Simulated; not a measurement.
# BaTiO3: a test of stability by relaxation and further scans, part 3 of 3

The task, for BaTiO3: break the symmetry and see whether a relaxation comes back.

DFT PBE, scalar-relativistic, plane waves, PAW.

### Step 10. Relaxation of the disturbed structure

Input file input.yaml:

```yaml
crystal:
  lattice:
    - [2.8277295931, 1.6272670512, 2.3718785301]
    - [-2.8446923195, 1.6070729127, 2.4066560516]
    - [-0.0259700002, -3.2910476248, 2.4290489162]
  atoms:
    - { symbol: Ba, position: [0.0035768348, 0.0014687003, 0.0041129847] }
    - { symbol: Ti, position: [0.5189788385, 0.5212616584, 0.5185669852] }
    - { symbol: O, position: [0.4894191086, 0.4915688534, 0.9796470777] }
    - { symbol: O, position: [0.4887154635, 0.9773599979, 0.4882753717] }
    - { symbol: O, position: [0.9780097547, 0.48704079, 0.4880975809] }
basis:
  ecutwfc: 420
kpoints:
  mp_grid: { grid: [6, 6, 6] }
hamiltonian:
  xc: pbe
scf:
  occupations: { method: gaussian, width: 0.05 }
output:
  forces: true
  stress: true
  eigenvalues: true
relax:
  adjacent_minimum: "off"
  f_tol: 0.01
  max_steps: 80
  cell: { stress_tol: 0.1 }
```

Run with:

```console
$ dft run input.yaml --threads 1 --pin off --max-ram 2560MiB --backend cpu --events-out ev --progress --plain --runs-dir out
```

Standard output:

```text
Warning: RAYON_NUM_THREADS=1 ignored (pool sized by the plan → 1); use --threads N
Engine: dft, aarch64-unknown-linux-gnu
Pseudopotentials: kind: paw
Pseudopotential: Ba, paw, valence charge 10, recommended cutoff 420 eV (normal), Ba.paw
Pseudopotential: Ti, paw, valence charge 12, recommended cutoff 420 eV (normal), Ti.paw
Pseudopotential: O, paw, valence charge 6, recommended cutoff 420 eV (normal), O.paw
Functional definition: PBE
  parameter kappa = 0.804
  parameter beta = 0.06672455060314922
  exchange = pbe_x(kappa = kappa, mu = beta*pi^2/3)
  correlation = pbe_c(beta = beta)
Crystal: 5 atoms, lattice volume = 66.882 Å³
Basis set: ecut = 420 eV, 1309 PW (Γ), exchange–correlation on 54×60×60 points (8 copies of the dense FFT grid, shifted against one another)
Bands: 25, of which v1, the nominal top of the filled ones, is band 20 counted from 1 (19 counted from 0)
Symmetry: 1 space group operations
Space group: P1 (ITA 1), of the structure as read, at distance tolerance 4.1e-5 Å
k-points: 112 of 216 (time reversal used)
Non-local potential: Ba, projectors of the file, l = 0: 3, l = 1: 2, l = 2: 2, l = 3: 2
Non-local potential: Ti, projectors of the file, l = 0: 3, l = 1: 2, l = 2: 3, l = 3: 1
Non-local potential: O, projectors of the file, l = 0: 2, l = 1: 2, l = 2: 1
PAW form: soft (Blöchl's): semilocal exchange-correlation on the pseudo side does not see the compensation charge
PAW one-centre angular grid: Ba, 194 points (default); XC on 64 Gauss nodes
PAW one-centre angular grid: Ti, 590 points (default); XC on 64 Gauss nodes
PAW one-centre angular grid: O, 110 points (default); XC on 64 Gauss nodes
Initial density: superposition of atomic densities (neutral atoms: chi_scale 0, normalization atom), corrected by the library's trained network
Initial wavefunctions: pseudopotential atomic-orbital guess
Functional: x = pbe(κ = 0.804, μ = 0.2195149727645171), c = pbe(β = 0.06672455060314922)
SCF iter   1: F=—  HF=-10159.595505 eV  |F-HF|=—  |Δ(HF+E_count)|=         —  Δρ=1.34e-3  dr2=6.24e-4  ethr=1.77e-3  ⟨swp⟩=6.1  Hψ=14009  notcnv=0
preconditioner: auto → Resta (q_TF=auto, 2.504 Å⁻¹)  ε∞=5.5  [insulator: Δε(μ)=2.565 eV  Ē_g=12.052 eV  σ=0.050 eV  W_gap=1.00  n_scr=18 (ndim 8)  ℏωp=25.7 eV  f_vac=0.000  D(μ)=0.00/eV (n_scr^D=0)  ε∞_Penn≈5.5]
SCF iter   2: F=—  HF=-10159.595993 eV  |F-HF|=—  |Δ(HF+E_count)|=   4.88e-4  Δρ=6.80e-4  dr2=1.58e-4  ethr=1.56e-6  ⟨swp⟩=2.0  Hψ=5861  notcnv=0
SCF iter   3: F=—  HF=-10159.596226 eV  |F-HF|=—  |Δ(HF+E_count)|=   2.33e-4  Δρ=9.97e-5  dr2=8.06e-6  ethr=3.95e-7  ⟨swp⟩=2.9  Hψ=4831  notcnv=0
SCF iter   4: F=—  HF=-10159.596228 eV  |F-HF|=—  |Δ(HF+E_count)|=   2.33e-6  Δρ=4.14e-5  dr2=1.28e-6  ethr=2.01e-8  ⟨swp⟩=2.0  Hψ=4900  notcnv=0
SCF iter   5: F=—  HF=-10159.596229 eV  |F-HF|=—  |Δ(HF+E_count)|=   1.24e-7  Δρ=1.27e-5  dr2=1.05e-7  ethr=3.21e-9  ⟨swp⟩=2.8  Hψ=4824  notcnv=0
SCF iter   6: F=-10159.596229 eV  HF=-10159.596229 eV  |F-HF|=1.41e-9  |Δ(HF+E_count)|=   2.43e-8  Δρ=2.74e-6  dr2=2.44e-9  ethr=2.50e-10  ⟨swp⟩=8.5  Hψ=13047  notcnv=0
SCF 1 converged in 6 iterations: F = -10159.596229 eV  dr2 = 2.44e-9
relax step   1: F+E_penalty+E_count = -10159.59622862 eV  Δ(F+E_penalty+E_count) = +0.000e0 eV  max|allowed force component| = 2.254e-1 eV/Å  Δτ_max = 0.0000 Å  P = +0.418 GPa  Ω = 66.882 Å³  (6 SCF iters, dr2 threshold 1.00e-7 eV, accepted)
Crystal: 5 atoms, lattice volume = 67.137 Å³
Basis set: ecut = 420 eV, 1319 PW (Γ), exchange–correlation on 54×60×60 points (8 copies of the dense FFT grid, shifted against one another)
Initial density: handed on by an earlier stage of this run
Initial wavefunctions: those handed on with the density
iter 1 solved again at ethr=4.83e-5 eV; its pass at ethr=3.10e-3 eV (dr2=1.93e-2 eV) is discarded
SCF iter   1: F=—  HF=-10159.568940 eV  |F-HF|=—  |Δ(HF+E_count)|=         —  Δρ=5.44e-3  dr2=1.99e-2  ethr=4.83e-5  ⟨swp⟩=2.0  Hψ=19705  notcnv=0
preconditioner: auto → Resta (q_TF=auto, 2.503 Å⁻¹)  ε∞=5.5  [insulator: Δε(μ)=2.550 eV  Ē_g=12.034 eV  σ=0.050 eV  W_gap=1.00  n_scr=18 (ndim 8)  ℏωp=25.6 eV  f_vac=0.000  D(μ)=0.00/eV (n_scr^D=0)  ε∞_Penn≈5.5]
SCF iter   2: F=—  HF=-10159.566415 eV  |F-HF|=—  |Δ(HF+E_count)|=   2.53e-3  Δρ=3.15e-3  dr2=7.48e-3  ethr=4.83e-5  ⟨swp⟩=1.5  Hψ=3534  notcnv=0
SCF iter   3: F=—  HF=-10159.565604 eV  |F-HF|=—  |Δ(HF+E_count)|=   8.11e-4  Δρ=5.51e-4  dr2=1.50e-4  ethr=1.87e-5  ⟨swp⟩=2.0  Hψ=4659  notcnv=0
SCF iter   4: F=—  HF=-10159.565567 eV  |F-HF|=—  |Δ(HF+E_count)|=   3.64e-5  Δρ=1.44e-4  dr2=1.55e-5  ethr=3.74e-7  ⟨swp⟩=2.0  Hψ=5035  notcnv=0
SCF iter   5: F=—  HF=-10159.565573 eV  |F-HF|=—  |Δ(HF+E_count)|=   5.13e-6  Δρ=3.98e-5  dr2=8.47e-7  ethr=3.88e-8  ⟨swp⟩=2.1  Hψ=5007  notcnv=0
SCF iter   6: F=-10159.565573 eV  HF=-10159.565573 eV  |F-HF|=6.83e-8  |Δ(HF+E_count)|=   1.66e-7  Δρ=1.70e-5  dr2=1.41e-7  ethr=1.25e-9  ⟨swp⟩=8.4  Hψ=16930  notcnv=0
SCF 2 converged in 6 iterations: F = -10159.565573 eV  dr2 = 1.41e-7
relax step   2: F+E_penalty+E_count = -10159.56557272 eV  Δ(F+E_penalty+E_count) = +3.066e-2 eV  max|allowed force component| = 2.240e-1 eV/Å  Δτ_max = 0.0521 Å  P = -0.142 GPa  Ω = 67.137 Å³  energy of the carried Pulay correction = -8.343e-4 eV  (6 SCF iters, dr2 threshold 5.00e-7 eV, rejected (line search))
Crystal: 5 atoms, lattice volume = 67.038 Å³
Basis set: ecut = 420 eV, 1339 PW (Γ), exchange–correlation on 54×60×60 points (8 copies of the dense FFT grid, shifted against one another)
iter 1 solved again at ethr=2.24e-5 eV; its pass at ethr=3.10e-3 eV (dr2=8.96e-3 eV) is discarded
SCF iter   1: F=—  HF=-10159.630778 eV  |F-HF|=—  |Δ(HF+E_count)|=         —  Δρ=3.61e-3  dr2=9.29e-3  ethr=2.24e-5  ⟨swp⟩=2.0  Hψ=16685  notcnv=0
preconditioner: auto → Resta (q_TF=auto, 2.503 Å⁻¹)  ε∞=5.5  [insulator: Δε(μ)=2.633 eV  Ē_g=12.067 eV  σ=0.050 eV  W_gap=1.00  n_scr=18 (ndim 8)  ℏωp=25.7 eV  f_vac=0.000  D(μ)=0.00/eV (n_scr^D=0)  ε∞_Penn≈5.5]
SCF iter   2: F=—  HF=-10159.629378 eV  |F-HF|=—  |Δ(HF+E_count)|=   1.40e-3  Δρ=2.05e-3  dr2=3.34e-3  ethr=2.24e-5  ⟨swp⟩=1.0  Hψ=2800  notcnv=0
SCF iter   3: F=—  HF=-10159.628863 eV  |F-HF|=—  |Δ(HF+E_count)|=   5.15e-4  Δρ=3.49e-4  dr2=6.01e-5  ethr=8.34e-6  ⟨swp⟩=2.1  Hψ=4235  notcnv=0
SCF iter   4: F=—  HF=-10159.628849 eV  |F-HF|=—  |Δ(HF+E_count)|=   1.34e-5  Δρ=9.89e-5  dr2=6.24e-6  ethr=1.50e-7  ⟨swp⟩=2.0  Hψ=4890  notcnv=0
SCF iter   5: F=—  HF=-10159.628849 eV  |F-HF|=—  |Δ(HF+E_count)|=   4.27e-8  Δρ=3.00e-5  dr2=4.57e-7  ethr=1.56e-8  ⟨swp⟩=2.2  Hψ=4822  notcnv=0
SCF iter   6: F=—  HF=-10159.628849 eV  |F-HF|=—  |Δ(HF+E_count)|=   4.52e-7  Δρ=9.74e-6  dr2=4.21e-8  ethr=1.14e-9  ⟨swp⟩=2.0  Hψ=4995  notcnv=0
SCF iter   7: F=—  HF=-10159.628849 eV  |F-HF|=—  |Δ(HF+E_count)|=   2.14e-8  Δρ=2.11e-6  dr2=2.52e-9  ethr=1.05e-10  ⟨swp⟩=2.0  Hψ=5008  notcnv=0
SCF iter   8: F=-10159.628849 eV  HF=-10159.628849 eV  |F-HF|=3.64e-12  |Δ(HF+E_count)|=   1.30e-9  Δρ=4.70e-7  dr2=1.60e-10  ethr=1.00e-12  ⟨swp⟩=4.6  Hψ=13750  notcnv=0
SCF 3 converged in 8 iterations: F = -10159.628849 eV  dr2 = 1.60e-10
relax step   3: F+E_penalty+E_count = -10159.62884895 eV  Δ(F+E_penalty+E_count) = -3.262e-2 eV  max|allowed force component| = 1.066e-1 eV/Å  Δτ_max = 0.0145 Å  P = -0.107 GPa  Ω = 67.038 Å³  energy of the carried Pulay correction = -5.092e-4 eV  (8 SCF iters, accepted)
[... 12 lines left out ...]
relax step   4: F+E_penalty+E_count = -10159.63124361 eV  Δ(F+E_penalty+E_count) = -2.395e-3 eV  max|allowed force component| = 6.561e-2 eV/Å  Δτ_max = 0.0126 Å  P = -0.078 GPa  Ω = 66.795 Å³  energy of the carried Pulay correction = +2.862e-4 eV  (6 SCF iters, dr2 threshold 5.00e-7 eV, accepted)
[... 11 lines left out ...]
relax step   5: F+E_penalty+E_count = -10159.63134640 eV  Δ(F+E_penalty+E_count) = -1.028e-4 eV  max|allowed force component| = 1.342e-2 eV/Å  Δτ_max = 0.0067 Å  P = +0.128 GPa  Ω = 66.860 Å³  energy of the carried Pulay correction = +7.228e-5 eV  (6 SCF iters, dr2 threshold 2.69e-7 eV, accepted)
[... 13 lines left out ...]
relax step   6: F+E_penalty+E_count = -10159.63120264 eV  Δ(F+E_penalty+E_count) = +1.438e-4 eV  max|allowed force component| = 1.815e-3 eV/Å  Δτ_max = 0.0003 Å  P = +0.010 GPa  Ω = 66.911 Å³  energy of the carried Pulay correction = -9.517e-5 eV  (6 SCF iters, dr2 threshold 4.77e-8 eV, accepted)
[... 11 lines left out ...]
relax step   7: F+E_penalty+E_count = -10159.63238117 eV  Δ(F+E_penalty+E_count) = -1.179e-3 eV  max|allowed force component| = 1.772e-3 eV/Å  Δτ_max = 0.0000 Å  P = +0.034 GPa  Ω = 66.911 Å³  stress off target by 1.31e-1 GPa  SCF on the basis re-selected at this cell (its energy is not comparable with the rows above)  (6 SCF iters)
[... 13 lines left out ...]
relax step   8: F+E_penalty+E_count = -10159.63238137 eV  Δ(F+E_penalty+E_count) = -2.088e-7 eV  max|allowed force component| = 4.076e-4 eV/Å  Δτ_max = 0.0036 Å  P = -0.002 GPa  Ω = 66.927 Å³  energy of the carried Pulay correction = -4.812e-5 eV  (6 SCF iters, dr2 threshold 4.28e-8 eV, accepted)
iter 1 solved again at ethr=2.34e-8 eV; its pass at ethr=3.10e-3 eV (dr2=9.38e-6 eV) is discarded
SCF iter   1: F=—  HF=-10159.632182 eV  |F-HF|=—  |Δ(HF+E_count)|=         —  Δρ=3.19e-5  dr2=4.07e-8  ethr=2.34e-8  ⟨swp⟩=3.2  Hψ=22518  notcnv=0
SCF iter   2: F=—  HF=-10159.632396 eV  |F-HF|=—  |Δ(HF+E_count)|=   2.14e-4  Δρ=1.61e-5  dr2=9.10e-9  ethr=1.02e-10  ⟨swp⟩=3.0  Hψ=6621  notcnv=0
SCF iter   3: F=—  HF=-10159.632397 eV  |F-HF|=—  |Δ(HF+E_count)|=   1.02e-6  Δρ=7.41e-6  dr2=2.21e-9  ethr=2.28e-11  ⟨swp⟩=2.4  Hψ=4732  notcnv=0
iter 4 did not close the SCF: its close was put off for the readings that it lacked (scf_convergence_deferred on its scf_iter line)
SCF iter   4: F=-10159.632397 eV  HF=-10159.632397 eV  |F-HF|=8.73e-11  |Δ(HF+E_count)|=   2.69e-7  Δρ=4.68e-7  dr2=5.80e-11  ethr=5.53e-12  ⟨swp⟩=2.0  Hψ=4484  notcnv=0
iter 5 did not close the SCF: its close was put off for the readings that it lacked (scf_convergence_deferred on its scf_iter line)
SCF iter   5: F=-10159.632397 eV  HF=-10159.632397 eV  |F-HF|=5.46e-12  |Δ(HF+E_count)|=  9.64e-11  Δρ=2.05e-7  dr2=1.19e-11  ethr=1.00e-12  ⟨swp⟩=1.1  Hψ=2814  notcnv=0
iter 6 did not close the SCF: its close was put off for the readings that it lacked (scf_convergence_deferred on its scf_iter line)
SCF iter   6: F=-10159.632397 eV  HF=-10159.632397 eV  |F-HF|=9.09e-12  |Δ(HF+E_count)|=  5.46e-12  Δρ=6.86e-8  dr2=1.11e-12  ethr=1.00e-12  ⟨swp⟩=1.0  Hψ=2800  notcnv=0
iter 7 did not close the SCF: its close was put off for the readings that it lacked (scf_convergence_deferred on its scf_iter line)
SCF iter   7: F=-10159.632397 eV  HF=-10159.632397 eV  |F-HF|=5.46e-12  |Δ(HF+E_count)|=  3.64e-12  Δρ=2.06e-8  dr2=9.29e-14  ethr=1.00e-12  ⟨swp⟩=1.0  Hψ=2805  notcnv=0
SCF iter   8: F=-10159.632397 eV  HF=-10159.632397 eV  |F-HF|=1.82e-12  |Δ(HF+E_count)|=    0.00e0  Δρ=5.34e-9  dr2=5.94e-15  ethr=1.00e-12  ⟨swp⟩=3.0  Hψ=6602  notcnv=0
SCF 9 converged in 8 iterations: F = -10159.632397 eV  dr2 = 5.94e-15
relax step   9: F+E_penalty+E_count = -10159.63239683 eV  Δ(F+E_penalty+E_count) = -1.546e-5 eV  max|allowed force component| = 4.242e-4 eV/Å  Δτ_max = 0.0000 Å  P = -0.002 GPa  Ω = 66.927 Å³  stress off target by 2.51e-2 GPa  SCF on the basis re-selected at this cell (its energy is not comparable with the rows above)  (8 SCF iters)
basis re-selected at this cell: Δ(F+E_penalty+E_count) = -1.546e-5 eV, ΔP = +0.000 GPa vs the last step (what re-selecting the basis moved, of the pressure what is left beyond the Pulay correction that the steps carried, after the strain that the cell walked since its last selection, with what the two solves' SCF thresholds leave and, on support functions, any second-order correction that the steps lacked; it is no measure of the basis error at this ecutwfc). This SCF's stress stands 2.51e-2 GPa from its target on what of the cell is left free (relax.cell.stress_tol is 1.00e-1 GPa) and its largest allowed force component is 4.24e-4 eV/Å (relax.f_tol is 1.00e-2 eV/Å): within both
SCF converged after 8 iterations
Free energy (F): -10159.632397 eV
Harris-Foulkes:  -10159.632397 eV  (|F-HF|=1.82e-12)
Internal energy: -10159.632397 eV  (E = F + TS)
E sigma→0 (E₀):  -10159.632397 eV
Fermi energy:    10.946242 eV
--- Per-component energies (eV) ---
  E_band       = -162.812788
  E_kinetic    = 968.670156
  E_local      = -2182.928728  (includes V_loc(G=0)·N_el)
  E_nonlocal   = 203.918262
  E_hartree    = 851.083632
  E_xc         = -490.842530
  E_vxc        = -545.244146  (∫ρ·V_xc dr)
  E_paw        = -6744.751475  (= ΣΔE_a)
  E_vpaw       = -309.402977  (= ΣTr[D̂ρ^β])
  E_aug_tail   = 0.007382  (compensation charges beyond the density's cutoff)
  E_ewald      = -2764.789096
  E_smearing   = -0.000000  (= −TS)
  E_closure    = 0.000000  (closes the sum)
  Σ components = -10159.632397   (vs F -10159.632397, Δ=0.00e0)
--- Forces (eV/Å), atoms counted from 1 ---
  atom   1  Ba     0.00026448     0.00033837     0.00005352
  atom   2  Ti    -0.00011496     0.00013676    -0.00024103
  atom   3  O     -0.00009569     0.00002385     0.00016378
  atom   4  O      0.00020629    -0.00007501     0.00026381
  atom   5  O     -0.00026029    -0.00042428    -0.00023722
  max |Σ_I F_I| component: 2.86e-6 eV/Å
--- Stress (GPa, compression-positive) ---
       -0.003985      -0.007363       0.009075
       -0.007363       0.012149       0.013218
        0.009075       0.013218      -0.013445
  P = ⅓ Tr σ = -0.0018 GPa (-0.018 kbar)
--- Band table (eV; the first three rows and the last of 112) ---
  k-point 0: bands = ["-46.5673", "-22.8366", "-22.8348", "-22.8323", "-15.0986", "-7.0245", "-6.3639", "-6.3613", "-0.2722", "-0.2709", "-0.2697", "7.4798", "7.4815", "7.4827", "8.2743", "8.2775", "8.6307", "8.9784", "9.1282", "9.1284", "12.2586", "12.2692", "12.4535", "14.1870", "14.1889"]
  k-point 1: bands = ["-46.5672", "-22.8470", "-22.8344", "-22.8321", "-15.0752", "-7.0350", "-6.3542", "-6.3487", "-0.2381", "-0.2358", "-0.1874", "7.0569", "7.4173", "7.4314", "8.0524", "8.0670", "8.4681", "8.6425", "9.0432", "9.0915", "12.2836", "12.5770", "12.5962", "14.1840", "14.7358"]
  k-point 2: bands = ["-46.5668", "-22.8681", "-22.8336", "-22.8313", "-15.0276", "-7.1227", "-6.3392", "-6.2380", "-0.1717", "-0.1641", "-0.0205", "6.2933", "7.2239", "7.2411", "7.7564", "7.7695", "8.1572", "8.2566", "8.7799", "8.8751", "12.3695", "13.0847", "13.2279", "14.1665", "15.3909"]
  k-point 111: bands = ["-46.5653", "-22.8743", "-22.8728", "-22.8701", "-14.8843", "-6.2210", "-6.1971", "-6.1940", "-0.8929", "-0.8902", "-0.8747", "5.4874", "6.2138", "6.2156", "7.3085", "7.3107", "7.3724", "9.5979", "9.6037", "9.6339", "13.8427", "14.0586", "14.0624", "16.0984", "16.1066"]
--- Relaxed structure (7 steps of the walk, 6 accepted, 2 SCFs on fresh bases) ---
  F+E_penalty+E_count = -10159.63239683 eV   max|allowed force component| = 4.242e-4 eV/Å   (the final SCF, on the basis selected at the relaxed cell)
  cell:  # Å, volume = 66.9265 Å³
    - [2.861569459794846, 1.6517993506481459, 2.3549119867956834]
    - [-2.863438052653668, 1.6524527177683483, 2.3566920063256998]
    - [-0.0003561849992375823, -3.30826025198965, 2.3585361345283435]
  atoms:
    - { symbol: Ba, position: [0.004801265503747711, 0.004988814656358561, 0.0051880943672320415] }
    - { symbol: Ti, position: [0.5189175500598593, 0.5192290387741372, 0.5195713155462138] }
    - { symbol: O, position: [0.48853568230591893, 0.4884616836842862, 0.9774205040058627] }
    - { symbol: O, position: [0.48842375267672133, 0.9777301438860526, 0.4883048973845736] }
    - { symbol: O, position: [0.9780217495537527, 0.48829031899916586, 0.488215188896118] }
```

Run time: 3.5 min. Hardware: 1 thread of Arm Neoverse V1, shared host; peak memory 0.44 GiB.

Step by step:

```csv
step,E - E(step 1) (eV/cell),largest force component (eV/Å),pressure (GPa),volume (Å³)
1,0.0000,0.2254,0.42,66.88
2,0.0307,0.2240,-0.14,67.14
3,-0.0326,0.1066,-0.11,67.04
4,-0.0350,0.0656,-0.08,66.80
5,-0.0351,0.0134,0.13,66.86
6,-0.0350,0.0018,0.01,66.91
7,-0.0362,0.0018,0.03,66.91
8,-0.0362,0.0004,0.00,66.93
9,-0.0362,0.0004,0.00,66.93
```

Step 1 is the start. Steps 7, 9 each repeat the geometry before them on a plane-wave basis chosen anew, so the energy can jump there without any move. Step 2 was tried and not accepted.

|  | before | after | change |
| --- | --- | --- | --- |
| a (Å) | 4.034 | 4.057 | +0.6 % |
| b (Å) | 4.058 | 4.060 | +0.1 % |
| c (Å) | 4.090 | 4.063 | -0.7 % |
| α (°) | 87.82 | 89.68 | +2.1 % |
| β (°) | 88.85 | 89.69 | +1.0 % |
| γ (°) | 89.02 | 89.70 | +0.8 % |
| volume (Å³/atom) | 13.38 | 13.39 | +0.1 % |
| shortest distance (Å) | 1.852 | 1.867 | +0.8 % |
| space group (0.01 Å) | P1 | R3m | changed |

### Step 11. A run with other settings

Input file input.yaml:

```yaml
crystal:
  lattice:
    - [2.8615694598, 1.6517993506, 2.3549119868]
    - [-2.8634380527, 1.6524527178, 2.3566920063]
    - [-0.000356185, -3.308260252, 2.3585361345]
  atoms:
    - { symbol: Ba, position: [0.0048012655, 0.0049888147, 0.0051880944] }
    - { symbol: Ti, position: [0.5189175501, 0.5192290388, 0.5195713155] }
    - { symbol: O, position: [0.4885356823, 0.4884616837, 0.977420504] }
    - { symbol: O, position: [0.4884237527, 0.9777301439, 0.4883048974] }
    - { symbol: O, position: [0.9780217496, 0.488290319, 0.4882151889] }
basis:
  ecutwfc: 420
kpoints:
  mp_grid: { grid: [6, 6, 6] }
hamiltonian:
  xc: pbe
  hubbard: { sites: [{ species: Ti, l: d, u_eff: 40.0 }] }
scf:
  occupations: { method: gaussian, width: 0.05 }
  max_iter: 80
output:
  forces: true
  eigenvalues: true
  stress: true
```

Run with:

```console
$ dft run input.yaml --threads 1 --pin off --max-ram 2560MiB --backend cpu --events-out ev --progress --plain --runs-dir out
```

Standard output, shortened:

```text
Warning: RAYON_NUM_THREADS=1 ignored (pool sized by the plan → 1); use --threads N
Ba: projections on atomic orbitals take those of the free atom [Kr 4d10] 5s2 5p6 6s2, of charge +0.00 (hamiltonian.pseudopotentials.projection_atoms); the dataset's partial waves leave at most 9.7e-6 of an orbital's norm unspanned inside its sphere
[...]
  atom   3  O      0.00187518    -3.84026356     2.47992897
  atom   4  O     -3.28233798     1.89967473     2.44511955
  atom   5  O      3.24452636     1.87558765     2.41221948
[...]
--- Stress (GPa, compression-positive) ---
       37.383947      -0.037577       0.000177
       -0.037577      37.510213      -0.004442
        0.000177      -0.004442      30.139417
  P = ⅓ Tr σ = 35.0112 GPa (350.112 kbar)
--- Band table (eV; the first three rows and the last of 112) ---
[... band rows left out ...]
[...]
Occupation matrices written to <dir>
```

It took 47 s on 1 thread of Arm Neoverse V1, shared host; peak memory 0.51 GiB.

### Step 12. A look at that input

The run converged and reported no error. It gives a pressure of 35 GPa and a largest force of 7.6 eV/Å, far from the sound run.

In the input, hamiltonian.hubbard.sites is [{species: Ti, l: d, u_eff: 40.0}]. A U of this value distorts the shell's occupations and the levels near the Fermi energy.

The way back: delete hamiltonian.hubbard.sites.

```
    run     ending                                                   energy change  pressure (GPa)  gap (eV)  force (eV/Å)  cycles     time
step 10  converged                                                               0             0.0      2.62          0.00       -  3.5 min
altered  converged  +4.43 eV/atom (Hubbard term changed: no physical gain or loss)            35.0      3.96          7.64      10     47 s
```

Changing the Hubbard U moves the energy by +4.43 eV/atom, and the pressure goes from 0.0 to 35.0 GPa, the gap on the mesh goes from 2.62 to 3.96 eV and the largest force goes from 0.00 to 7.64 eV/Å. The U term adds an energy of its own, so the shift says nothing about which run is better. U shifts the shell's levels, filled ones down and empty ones up, which widens the gap here.

### Step 13. Results

The summary covers parts 1 to 3. Changes of volume or cell count from the first structure of part 1.

| quantity | value |
| --- | --- |
| cost of the disturbance (test of stability by relaxation, step 3) | 93.7 meV/atom |
| end of the relaxation, from the reference (test of stability by relaxation, step 3) | +0.0 meV/atom |
| final space group (test of stability by relaxation, step 3) | R3m (tolerance 0.05 Å; reference R3m) |
| volume change (test of stability by relaxation, step 3) | +0.02 % |
| cost of the disturbance (symmetry broken, then relaxed, step 7) | 7.2 meV/atom |
| end of the relaxation, from the reference (symmetry broken, then relaxed, step 7) | +0.0 meV/atom |
| final space group (symmetry broken, then relaxed, step 7) | R3m (tolerance 0.05 Å; reference R3m) |
| volume change (symmetry broken, then relaxed, step 7) | +0.03 % |
| step 5, run with xc rpbe, occupations.method tetrahedron, ecutwfc left out, width left out (against step 4) | converged; the pressure goes from 9.1 to 13.3 GPa; the gap on the mesh goes from 2.72 to 2.76 eV |
| step 9, run with xc_grid 2 (against step 8) | 0.0 meV/atom |
| step 11, run with hubbard.sites [{species: Ti, l: d, u_eff: 40.0}] (against step 10) | converged, 10 SCF cycles; not a sound result |

Test of stability by relaxation, step 3: it comes back to the reference (within 1.5 meV/atom), so the structure resists this disturbance. Symmetry broken, then relaxed, step 7: it comes back to the reference (within 1.5 meV/atom), so the structure resists this disturbance.
